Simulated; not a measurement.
# CH₇BSSi: one molecule under many settings

How do the results and run time of CH₇BSSi respond when the settings are drawn wide?

Program: an electronic-structure code, Gaussian basis. Level of theory: the settings change from run to run. These are calculated values, not measurements.

## (1) The relaxed structure

An earlier PBE0-D4 in a triple-zeta def2 set relaxation fixed the geometry.

SMILES `CB[SiH2]S`, 11 atoms, charge 0, spin multiplicity 1.

Atoms are counted from 1 here; the program's logs count them from 0.

Bond lengths: C1–B2 1.547 Å, C1–H5 1.092 Å, C1–H6 1.106 Å, C1–H7 1.091 Å, B2–Si3 2.016 Å, B2–H8 1.201 Å, Si3–S4 2.149 Å, Si3–H9 1.492 Å, Si3–H10 1.492 Å, S4–H11 1.343 Å. Angles: B2–C1–H5 114.7°, B2–C1–H6 102.9°, B2–C1–H7 116.2°, H5–C1–H6 105.4°, H5–C1–H7 110.4°, H6–C1–H7 106.0°, C1–B2–Si3 124.3°, C1–B2–H8 119.2°, Si3–B2–H8 116.4°, B2–Si3–S4 108.6°, B2–Si3–H9 111.0°, B2–Si3–H10 110.1°, S4–Si3–H9 110.2°, S4–Si3–H10 110.3°, H9–Si3–H10 106.6°, Si3–S4–H11 95.9°.

## (2) LC-wPBE/def2-TZVPP

Options: the search for lower states set to full.

Contents of in.yaml:

```yaml
crystal:
  periodic: [false, false, false]
  atoms:
    - {symbol: C, position_ang: [-1.125893, 1.336249, -0.420210]}
    - {symbol: B, position_ang: [0.367053, 0.946174, -0.303603]}
    - {symbol: Si, position_ang: [1.023906, -0.880452, 0.239910]}
    - {symbol: S, position_ang: [-0.677532, -2.153324, 0.558671]}
    - {symbol: H, position_ang: [-1.331999, 2.144847, -1.124859]}
    - {symbol: H, position_ang: [-1.350356, 1.752494, 0.579373]}
    - {symbol: H, position_ang: [-1.828158, 0.513865, -0.567731]}
    - {symbol: H, position_ang: [1.208174, 1.784809, -0.482294]}
    - {symbol: H, position_ang: [1.850193, -0.804650, 1.479629]}
    - {symbol: H, position_ang: [1.902265, -1.448556, -0.824451]}
    - {symbol: H, position_ang: [0.027748, -3.248457, 0.886163]}
basis:
  gaussian: {orbitals: def2-TZVPP}
hamiltonian: {xc: {name: LC-wPBE}}
scf: {lower_state_search: full}
output: {forces: true}
```

Started as:

```sh
dft run in.yaml --threads 2 --pin off --events-out ev --progress --plain --max-ram 4352MiB
```

Standard output, cut to the lines that bear on the results:

```text
Functional definition: LC-wPBE
  name "LC-wPBE"
  cite "Vydrov & Scuseria, J. Chem. Phys. 125, 234109 (2006) doi:10.1063/1.2409292"
  cite "Heyd & Scuseria, J. Chem. Phys. 120, 7274 (2004) doi:10.1063/1.1668634"
  cite "Ernzerhof & Perdew, J. Chem. Phys. 109, 3313 (1998) doi:10.1063/1.476928"
  cite "Perdew, Burke & Ernzerhof, Phys. Rev. Lett. 77, 3865 (1996) doi:10.1103/PhysRevLett.77.3865"
  parent pbe
[...]
1334 factors; their error is unknown
453 factors; integrals over basis functions are off by at most 2.3e-5 eV
[...]
mean field -20535.11387464 eV, -754.6515156931 hartree, gradient 2.0e-5 eV, S^2 0.000000; 0 other end points of the search recorded, 0 dependent functions left out
[...]
reference -20535.11387465 eV, -754.6515156934 hartree; 24, 24 occupied and 220, 220 virtual orbitals, 1334 factors
Total energy: -20535.11387465 eV, -754.6515156934 hartree
Atom 0 at    -1.125893     1.336249    -0.420210 Å, force    -0.112493     0.079206     0.065109 eV/Å
Atom 1 at     0.367053     0.946174    -0.303603 Å, force     0.052026    -0.011495     0.015870 eV/Å
Atom 2 at     1.023906    -0.880452     0.239910 Å, force    -0.031045    -0.079046     0.012419 eV/Å
Atom 3 at    -0.677532    -2.153324     0.558671 Å, force     0.276022    -0.049430     0.020993 eV/Å
Atom 4 at    -1.331999     2.144847    -1.124859 Å, force     0.029523    -0.073848     0.050049 eV/Å
Atom 5 at    -1.350356     1.752494     0.579373 Å, force     0.041063    -0.053348    -0.117140 eV/Å
Atom 6 at    -1.828158     0.513865    -0.567731 Å, force     0.068504     0.055114     0.000836 eV/Å
Atom 7 at     1.208174     1.784809    -0.482294 Å, force    -0.052358    -0.033734     0.002219 eV/Å
Atom 8 at     1.850193    -0.804650     1.479629 Å, force    -0.084654    -0.013169    -0.085936 eV/Å
Atom 9 at     1.902265    -1.448556    -0.824451 Å, force    -0.088150     0.029779     0.079856 eV/Å
Atom 10 at     0.027748    -3.248457     0.886163 Å, force    -0.098438     0.149970    -0.044277 eV/Å
Dipole moment:     0.064163     0.155260    -0.012459 e Å
```

Wall time 4.5 s (2 threads of Arm Neoverse V2, shared host).

Largest force 0.281 eV/Å, dipole 0.81 D.

## (3) B3LYP5/cc-pVTZ

This run has a point charge of 2.00 e beside it.

Edit in.yaml of step 2 so:

```diff
@@ -15,5 +15,4 @@
 basis:
-  gaussian: {orbitals: def2-TZVPP}
-hamiltonian: {xc: {name: LC-wPBE}}
-scf: {lower_state_search: full}
+  gaussian: {orbitals: cc-pVTZ, point_charges: [{charge: 2.00, position_ang: [5.309, -0.206, 0.793]}]}
+hamiltonian: {xc: {name: B3LYP5}}
 output: {forces: true}
```

Launched as before.

Standard output, cut to the lines that bear on the results:

```text
Functional definition: B3LYP5
  name "B3LYP5"
  cite "Stephens, Devlin, Chabalowski & Frisch, J. Phys. Chem. 98, 11623 (1994) doi:10.1021/j100096a001"
  cite "Becke, Phys. Rev. A 38, 3098 (1988) doi:10.1103/PhysRevA.38.3098"
  cite "Lee, Yang & Parr, Phys. Rev. B 37, 785 (1988) doi:10.1103/PhysRevB.37.785"
  cite "Vosko, Wilk & Nusair, Can. J. Phys. 58, 1200 (1980) doi:10.1139/p80-159"
[...]
1364 factors; their error is unknown
[...]
mean field -20539.14201246 eV, -754.7995470274 hartree, gradient 2.0e-5 eV, S^2 0.000000; 0 other end points of the search recorded, 0 dependent functions left out
[...]
reference -20539.14228653 eV, -754.7995570994 hartree; 24, 24 occupied and 202, 202 virtual orbitals, 1364 factors
Total energy: -20539.14228653 eV, -754.7995570994 hartree
Atom 0 at    -1.125893     1.336249    -0.420210 Å, force     0.223491    -0.178983    -0.067630 eV/Å
Atom 1 at     0.367053     0.946174    -0.303603 Å, force    -0.135976     0.397270    -0.055384 eV/Å
Atom 2 at     1.023906    -0.880452     0.239910 Å, force    -1.026045    -0.278360    -0.274803 eV/Å
Atom 3 at    -0.677532    -2.153324     0.558671 Å, force     0.224831     0.092739     0.053219 eV/Å
Atom 4 at    -1.331999     2.144847    -1.124859 Å, force     0.029043    -0.043474     0.049007 eV/Å
Atom 5 at    -1.350356     1.752494     0.579373 Å, force    -0.040748     0.036921     0.026640 eV/Å
Atom 6 at    -1.828158     0.513865    -0.567731 Å, force     0.019965     0.077719     0.013944 eV/Å
Atom 7 at     1.208174     1.784809    -0.482294 Å, force     0.043317     0.013862     0.004246 eV/Å
Atom 8 at     1.850193    -0.804650     1.479629 Å, force     0.736952     0.116885     0.239206 eV/Å
Atom 9 at     1.902265    -1.448556    -0.824451 Å, force     0.483021     0.030651     0.004844 eV/Å
Atom 10 at     0.027748    -3.248457     0.886163 Å, force    -0.015175    -0.149100     0.022244 eV/Å
Dipole moment:    -0.836939     0.085775    -0.119681 e Å
```

Run time: 5 s. Hardware: 2 threads of Arm Neoverse V2, shared host; peak memory 0.6 GiB.

Largest force 1.098 eV/Å, dipole 4.08 D.

## (4) wPBEh/def2-TZVP

Set apart from the defaults: charge +1, multiplicity 2, high accuracy.

Edit in.yaml of step 3 so:

```diff
@@ -15,4 +15,7 @@
 basis:
-  gaussian: {orbitals: cc-pVTZ, point_charges: [{charge: 2.00, position_ang: [5.309, -0.206, 0.793]}]}
-hamiltonian: {xc: {name: B3LYP5}}
+  gaussian: {orbitals: def2-TZVP}
+total_charge: 1
+magnetization: {spin_polarized: true, initial_magnetization: 1}
+hamiltonian: {xc: {name: wPBEh}}
+accuracy: high
 output: {forces: true}
```

The command is unchanged.

Standard output, cut to the lines that bear on the results:

```text
Functional definition: wPBEh
  name "wPBEh"
  cite "Heyd, Scuseria & Ernzerhof, J. Chem. Phys. 118, 8207 (2003) doi:10.1063/1.1564060"
  cite "Krukau, Vydrov, Izmaylov & Scuseria, J. Chem. Phys. 125, 224106 (2006) doi:10.1063/1.2404663"
  cite "Heyd & Scuseria, J. Chem. Phys. 120, 7274 (2004) doi:10.1063/1.1668634"
  cite "Ernzerhof & Perdew, J. Chem. Phys. 109, 3313 (1998) doi:10.1063/1.476928"
  cite "Perdew, Burke & Ernzerhof, Phys. Rev. Lett. 77, 3865 (1996) doi:10.1103/PhysRevLett.77.3865"
  parent pbe
[...]
3306 factors; integrals over basis functions are off by at most 1.5e-8 eV
117 factors; integrals over basis functions are off by at most 1.3e-9 eV
[...]
mean field -20523.91004485 eV, -754.2397825423 hartree, gradient 9.9e-8 eV, S^2 0.756989; 4 other end points of the search recorded, 0 dependent functions left out
[...]
Atom 1 at     0.367053     0.946174    -0.303603 Å, force    -0.686075     0.645015    -0.287308 eV/Å
Atom 2 at     1.023906    -0.880452     0.239910 Å, force     1.165747     1.492063    -0.077720 eV/Å
Atom 3 at    -0.677532    -2.153324     0.558671 Å, force    -0.517463    -0.455709    -0.141609 eV/Å
Atom 4 at    -1.331999     2.144847    -1.124859 Å, force     0.050303    -0.033477    -0.022317 eV/Å
Atom 5 at    -1.350356     1.752494     0.579373 Å, force    -0.012112     0.046339     0.037695 eV/Å
Atom 6 at    -1.828158     0.513865    -0.567731 Å, force    -0.132284     0.063032    -0.055076 eV/Å
Atom 7 at     1.208174     1.784809    -0.482294 Å, force     0.151616    -0.289203     0.127201 eV/Å
Atom 8 at     1.850193    -0.804650     1.479629 Å, force    -0.172081    -0.520835     0.133356 eV/Å
Atom 9 at     1.902265    -1.448556    -0.824451 Å, force    -0.222390    -0.336218    -0.148781 eV/Å
Atom 10 at     0.027748    -3.248457     0.886163 Å, force     0.073418    -0.279588     0.334488 eV/Å
Dipole moment:     0.075755    -0.518522     0.150323 e Å
```

Run time: 43 s. Hardware: 2 threads of Arm Neoverse V2, shared host; peak memory 1.1 GiB.

Largest force 1.895 eV/Å, ⟨S²⟩ 0.757.

## (5) B97/cc-pVTZ-DK

Options: charge -1, multiplicity 2, high accuracy.

Edit in.yaml of step 4 so:

```diff
@@ -15,7 +15,6 @@
 basis:
-  gaussian: {orbitals: def2-TZVP}
-total_charge: 1
+  gaussian: {orbitals: cc-pVTZ-DK}
+total_charge: -1
 magnetization: {spin_polarized: true, initial_magnetization: 1}
-hamiltonian: {xc: {name: wPBEh}}
+hamiltonian: {xc: {name: B97}}
 accuracy: high
-output: {forces: true}
```

Launched as before.

Standard output, cut to the lines that bear on the results:

```text
Functional definition: B97
  name "B97"
  cite "Becke, J. Chem. Phys. 107, 8554 (1997) doi:10.1063/1.475007"
[...]
      + integral(e_c_pw_opposite_spin*poly(b97_u_opposite, cos0, cos1, cos2))
4029 factors; integrals over basis functions are off by at most 1.5e-8 eV
[...]
mean field -20585.91272479 eV, -756.5183390031 hartree, gradient 6.6e-8 eV, S^2 0.753327; 0 other end points of the search recorded, 0 dependent functions left out
reference -20585.91272757 eV, -756.5183391054 hartree; 25, 24 occupied and 201, 202 virtual orbitals, 4029 factors
Total energy: -20585.91272757 eV, -756.5183391054 hartree
Relativity: scalar
```

Wall time 68 s (2 threads of Arm Neoverse V2, shared host); peak memory 2.2 GiB.

⟨S²⟩ 0.753.

## (6) B2GP-PLYP/def2-TZVPD

This run has relativity set to none, high accuracy, the search for lower states set to light.

Edit in.yaml of step 5 so:

```diff
@@ -15,6 +15,6 @@
 basis:
-  gaussian: {orbitals: cc-pVTZ-DK}
-total_charge: -1
-magnetization: {spin_polarized: true, initial_magnetization: 1}
-hamiltonian: {xc: {name: B97}}
+  gaussian: {orbitals: def2-TZVPD}
+hamiltonian: {xc: {name: B2GP-PLYP}, pseudopotentials: {relativity: none}}
 accuracy: high
+scf: {lower_state_search: light}
+output: {forces: true}
```

Launched as before.

Standard output, cut to the lines that bear on the results:

```text
Functional definition: B2GP-PLYP
  name "B2GP-PLYP"
  cite "Karton, Tarnopolsky, Lamère, Schatz & Martin, J. Phys. Chem. A 112, 12868 (2008) doi:10.1021/jp801805p"
  cite "Becke, Phys. Rev. A 38, 3098 (1988) doi:10.1103/PhysRevA.38.3098"
  cite "Lee, Yang & Parr, Phys. Rev. B 37, 785 (1988) doi:10.1103/PhysRevB.37.785"
[...]
3799 factors; integrals over basis functions are off by at most 3.9e-9 eV
[...]
mean field -20523.85871731 eV, -754.2378962899 hartree, gradient 7.3e-8 eV, S^2 0.000000; 0 other end points of the search recorded, 0 dependent functions left out
12 core orbitals not correlated: weight in the atoms' cores, before any rotation towards them, 1.000 or more for the frozen orbitals, at most 0.000 for the correlated occupied ones
reference -20523.85874244 eV, -754.2378972134 hartree; 12, 12 occupied and 202, 202 virtual orbitals, 3799 factors
[...]
Atom 1 at     0.367053     0.946174    -0.303603 Å, force     0.179277     0.089356    -0.025291 eV/Å
Atom 2 at     1.023906    -0.880452     0.239910 Å, force     0.300274    -0.018523     0.010128 eV/Å
Atom 3 at    -0.677532    -2.153324     0.558671 Å, force     0.009229    -0.150489     0.041159 eV/Å
Atom 4 at    -1.331999     2.144847    -1.124859 Å, force     0.007808    -0.090653     0.058781 eV/Å
Atom 5 at    -1.350356     1.752494     0.579373 Å, force     0.011937    -0.030922    -0.079100 eV/Å
Atom 6 at    -1.828158     0.513865    -0.567731 Å, force     0.067919     0.092918    -0.002022 eV/Å
Atom 7 at     1.208174     1.784809    -0.482294 Å, force    -0.108974    -0.089220     0.018373 eV/Å
Atom 8 at     1.850193    -0.804650     1.479629 Å, force    -0.103534    -0.016158    -0.135020 eV/Å
Atom 9 at     1.902265    -1.448556    -0.824451 Å, force    -0.108479     0.053657     0.119566 eV/Å
Atom 10 at     0.027748    -3.248457     0.886163 Å, force    -0.070260     0.079774    -0.022491 eV/Å
Dipole moment:     0.056409     0.159826    -0.019369 e Å
```

Run time: 67 s. Hardware: 2 threads of Arm Neoverse V2, shared host; peak memory 1.4 GiB.

Largest force 0.301 eV/Å, dipole 0.82 D.

## (7) wPBEh/pcseg-2

Options: multiplicity 3.

Edit in.yaml of step 6 so:

```diff
@@ -15,6 +15,4 @@
 basis:
-  gaussian: {orbitals: def2-TZVPD}
-hamiltonian: {xc: {name: B2GP-PLYP}, pseudopotentials: {relativity: none}}
-accuracy: high
-scf: {lower_state_search: light}
-output: {forces: true}
+  gaussian: {orbitals: pcseg-2}
+magnetization: {spin_polarized: true, initial_magnetization: 2}
+hamiltonian: {xc: {name: wPBEh}}
```

The command is unchanged.

Standard output, cut to the lines that bear on the results:

```text
Functional definition: wPBEh
  name "wPBEh"
  cite "Heyd, Scuseria & Ernzerhof, J. Chem. Phys. 118, 8207 (2003) doi:10.1063/1.1564060"
  cite "Krukau, Vydrov, Izmaylov & Scuseria, J. Chem. Phys. 125, 224106 (2006) doi:10.1063/1.2404663"
  cite "Heyd & Scuseria, J. Chem. Phys. 120, 7274 (2004) doi:10.1063/1.1668634"
  cite "Ernzerhof & Perdew, J. Chem. Phys. 109, 3313 (1998) doi:10.1063/1.476928"
  cite "Perdew, Burke & Ernzerhof, Phys. Rev. Lett. 77, 3865 (1996) doi:10.1103/PhysRevLett.77.3865"
  parent pbe
[...]
1276 factors; their error is unknown
92 factors; integrals over basis functions are off by at most 6.5e-7 eV
[...]
mean field -20530.11595511 eV, -754.4678455378 hartree, gradient 2.6e-5 eV, S^2 2.005619; 3 other end points of the search recorded, 0 dependent functions left out
reference -20530.11601784 eV, -754.4678478431 hartree; 25, 23 occupied and 201, 203 virtual orbitals, 1276 factors
Total energy: -20530.11601784 eV, -754.4678478431 hartree
```

It took 12 s on 2 threads of Arm Neoverse V2, shared host; peak memory 0.72 GiB.

⟨S²⟩ 2.006.

## (8) RPBE/ANO-RCC-VTZP

This run has charge -1, multiplicity 2.

Edit in.yaml of step 7 so:

```diff
@@ -15,4 +15,6 @@
 basis:
-  gaussian: {orbitals: pcseg-2}
-magnetization: {spin_polarized: true, initial_magnetization: 2}
-hamiltonian: {xc: {name: wPBEh}}
+  gaussian: {orbitals: ANO-RCC-VTZP}
+total_charge: -1
+magnetization: {spin_polarized: true, initial_magnetization: 1}
+hamiltonian: {xc: {name: RPBE}}
+output: {forces: true}
```

The command is unchanged.

Standard output, cut to the lines that bear on the results:

```text
Functional definition: RPBE
  name "RPBE"
  cite "Hammer, Hansen & Nørskov, Phys. Rev. B 59, 7413 (1999) doi:10.1103/PhysRevB.59.7413"
  cite "Perdew, Burke & Ernzerhof, Phys. Rev. Lett. 77, 3865 (1996) doi:10.1103/PhysRevLett.77.3865"
[...]
1573 factors; their error is unknown
[...]
mean field -20588.03256313 eV, -756.5962416253 hartree, gradient 1.5e-5 eV, S^2 0.754201; 6 other end points of the search recorded, 0 dependent functions left out
[...]
reference -20588.03265181 eV, -756.5962448844 hartree; 25, 24 occupied and 201, 202 virtual orbitals, 1573 factors
Total energy: -20588.03265181 eV, -756.5962448844 hartree
Relativity: scalar
Atom 0 at    -1.125893     1.336249    -0.420210 Å, force    -0.753684     0.490997     0.692008 eV/Å
Atom 1 at     0.367053     0.946174    -0.303603 Å, force     1.219442    -1.279676    -0.084550 eV/Å
Atom 2 at     1.023906    -0.880452     0.239910 Å, force    -0.138047     2.416794    -0.683803 eV/Å
Atom 3 at    -0.677532    -2.153324     0.558671 Å, force    -0.625919    -0.442904     0.177351 eV/Å
Atom 4 at    -1.331999     2.144847    -1.124859 Å, force    -0.197388     0.216126    -0.413116 eV/Å
Atom 5 at    -1.350356     1.752494     0.579373 Å, force    -0.551000     0.195709     0.068387 eV/Å
Atom 6 at    -1.828158     0.513865    -0.567731 Å, force    -0.315740    -0.219135    -0.181555 eV/Å
Atom 7 at     1.208174     1.784809    -0.482294 Å, force     0.435266     0.330694     0.035618 eV/Å
Atom 8 at     1.850193    -0.804650     1.479629 Å, force     0.430160    -0.488062     0.412609 eV/Å
Atom 9 at     1.902265    -1.448556    -0.824451 Å, force     0.420197    -0.760504    -0.091402 eV/Å
Atom 10 at     0.027748    -3.248457     0.886163 Å, force     0.076712    -0.460039     0.068452 eV/Å
Dipole moment:    -0.257447    -0.587321     0.199622 e Å
```

It took 25 s on 2 threads of Arm Neoverse V2, shared host; peak memory 1 GiB.

Largest force 2.515 eV/Å, ⟨S²⟩ 0.754.

## (9) wB97X-V/def2-TZVPD

This run has charge +1, multiplicity 2, high accuracy.

Edit in.yaml of step 8 so:

```diff
@@ -15,6 +15,7 @@
 basis:
-  gaussian: {orbitals: ANO-RCC-VTZP}
-total_charge: -1
+  gaussian: {orbitals: def2-TZVPD}
+total_charge: 1
 magnetization: {spin_polarized: true, initial_magnetization: 1}
-hamiltonian: {xc: {name: RPBE}}
+hamiltonian: {xc: {name: wB97X-V}}
+accuracy: high
 output: {forces: true}
```

The command is unchanged.

Standard output, cut to the lines that bear on the results:

```text
Functional definition: wB97X-V
  name "wB97X-V"
  cite "Mardirossian & Head-Gordon, Phys. Chem. Chem. Phys. 16, 9904 (2014) doi:10.1039/C3CP54374A"
  cite "Becke, J. Chem. Phys. 107, 8554 (1997) doi:10.1063/1.475007"
  cite "Vydrov & Van Voorhis, J. Chem. Phys. 133, 244103 (2010) doi:10.1063/1.3521275"
[...]
      + integral(e_c_pw_opposite_spin*poly(b97_u_opposite, cos0, cos1)) + vv10(b, c)
3799 factors; integrals over basis functions are off by at most 3.9e-9 eV
696 factors; integrals over basis functions are off by at most 2.2e-9 eV
[...]
mean field -20528.95145590 eV, -754.4250509814 hartree, gradient 5.7e-8 eV, S^2 0.755919; 2 other end points of the search recorded, 0 dependent functions left out
[...]
reference -20528.95145563 eV, -754.4250509712 hartree; 24, 23 occupied and 202, 203 virtual orbitals, 3799 factors
Total energy: -20528.95145563 eV, -754.4250509712 hartree
[...]
Atom 1 at     0.367053     0.946174    -0.303603 Å, force    -0.325503     0.396901    -0.124753 eV/Å
Atom 2 at     1.023906    -0.880452     0.239910 Å, force     1.681047     1.911651    -0.472507 eV/Å
Atom 3 at    -0.677532    -2.153324     0.558671 Å, force    -0.663923    -0.652585     0.142853 eV/Å
Atom 4 at    -1.331999     2.144847    -1.124859 Å, force     0.015998    -0.027817    -0.004043 eV/Å
Atom 5 at    -1.350356     1.752494     0.579373 Å, force    -0.014533     0.060209     0.051623 eV/Å
Atom 6 at    -1.828158     0.513865    -0.567731 Å, force    -0.148759     0.009206    -0.061961 eV/Å
Atom 7 at     1.208174     1.784809    -0.482294 Å, force     0.075732    -0.264162     0.077368 eV/Å
Atom 8 at     1.850193    -0.804650     1.479629 Å, force    -0.341696    -0.480485     0.168987 eV/Å
Atom 9 at     1.902265    -1.448556    -0.824451 Å, force    -0.346767    -0.486440     0.072063 eV/Å
Atom 10 at     0.027748    -3.248457     0.886163 Å, force     0.017950    -0.329658     0.113774 eV/Å
Dipole moment:     0.014917    -0.685136     0.217565 e Å
```

It took 3.4 min on 2 threads of Arm Neoverse V2, shared host; peak memory 2.4 GiB.

Largest force 2.589 eV/Å, ⟨S²⟩ 0.756.

## (10) B3LYP/6-31++G**

Set apart from the defaults: multiplicity 3, restricted open-shell orbitals, D4 dispersion.

Edit in.yaml of step 9 so:

```diff
@@ -15,7 +15,4 @@
 basis:
-  gaussian: {orbitals: def2-TZVPD}
-total_charge: 1
-magnetization: {spin_polarized: true, initial_magnetization: 1}
-hamiltonian: {xc: {name: wB97X-V}}
-accuracy: high
-output: {forces: true}
+  gaussian: {orbitals: "6-31++G**"}
+magnetization: {spin_polarized: false, initial_magnetization: 2}
+hamiltonian: {xc: {name: B3LYP}, dispersion: d4}
```

Launched as before.

Standard output, cut to the lines that bear on the results:

```text
Functional definition: B3LYP
  name "B3LYP"
  cite "Stephens, Devlin, Chabalowski & Frisch, J. Phys. Chem. 98, 11623 (1994) doi:10.1021/j100096a001"
  cite "Becke, Phys. Rev. A 38, 3098 (1988) doi:10.1103/PhysRevA.38.3098"
  cite "Lee, Yang & Parr, Phys. Rev. B 37, 785 (1988) doi:10.1103/PhysRevB.37.785"
  cite "Vosko, Wilk & Nusair, Can. J. Phys. 58, 1200 (1980) doi:10.1139/p80-159"
[...]
1314 factors; their error is unknown
[...]
mean field -20537.35600610 eV, -754.7339125042 hartree, gradient 2.2e-5 eV, S^2 2.000000; 5 other end points of the search recorded, 0 dependent functions left out
reference -20537.35640047 eV, -754.7339269972 hartree; 25, 23 occupied and 101, 103 virtual orbitals, 1314 factors
Total energy: -20537.73267644 eV, -754.7477548840 hartree
```

Run time: 9.5 s. Hardware: 2 threads of Arm Neoverse V2, shared host.

## (11) All runs side by side

| level | charge | multiplicity | geometry | functions | energy (eV) | time |
| --- | --- | --- | --- | --- | --- | --- |
| LC-wPBE/def2-TZVPP | 0 | 1 | relaxed | 244 | -20535.114 | 4.5 s |
| B3LYP5/cc-pVTZ | 0 | 1 | relaxed, point charge | 226 | -20539.142 | 5 s |
| wPBEh/def2-TZVP | 1 | 2 | relaxed | 178 | -20523.910 | 43 s |
| B97/cc-pVTZ-DK | -1 | 2 | relaxed | 226 | -20585.913 | 68 s |
| B2GP-PLYP/def2-TZVPD | 0 | 1 | relaxed | 226 | -20530.239 | 67 s |
| wPBEh/pcseg-2 | 0 | 3 | relaxed | 226 | -20530.116 | 12 s |
| RPBE/ANO-RCC-VTZP | -1 | 2 | relaxed | 226 | -20588.033 | 25 s |
| wB97X-V/def2-TZVPD | 1 | 2 | relaxed | 226 | -20528.951 | 3.4 min |
| B3LYP/6-31++G** | 0 | 3 | relaxed | 126 | -20537.733 | 9.5 s |

## (12) Summary of results

| quantity | value |
| --- | --- |
| runs | 9 |
| quickest | LC-wPBE/def2-TZVPP, 4.5 s |
| slowest | wB97X-V/def2-TZVPD, 3.4 min |
| spread of total energies, same state and geometry | 4.9 eV |
| dipole, same state and geometry | 0.81 to 0.82 D |

What this shows: wB97X-V/def2-TZVPD took 45 times as long as LC-wPBE/def2-TZVPP. The jobs differ in tasks and options as well as level. The totals spread over 5 eV; they can't be compared across methods or bases. At the PBE0-D4/def2-TZVP geometry and in the same state, runs without warnings or point charges leave forces up to 0.30 eV/Å (B2GP-PLYP/def2-TZVPD).
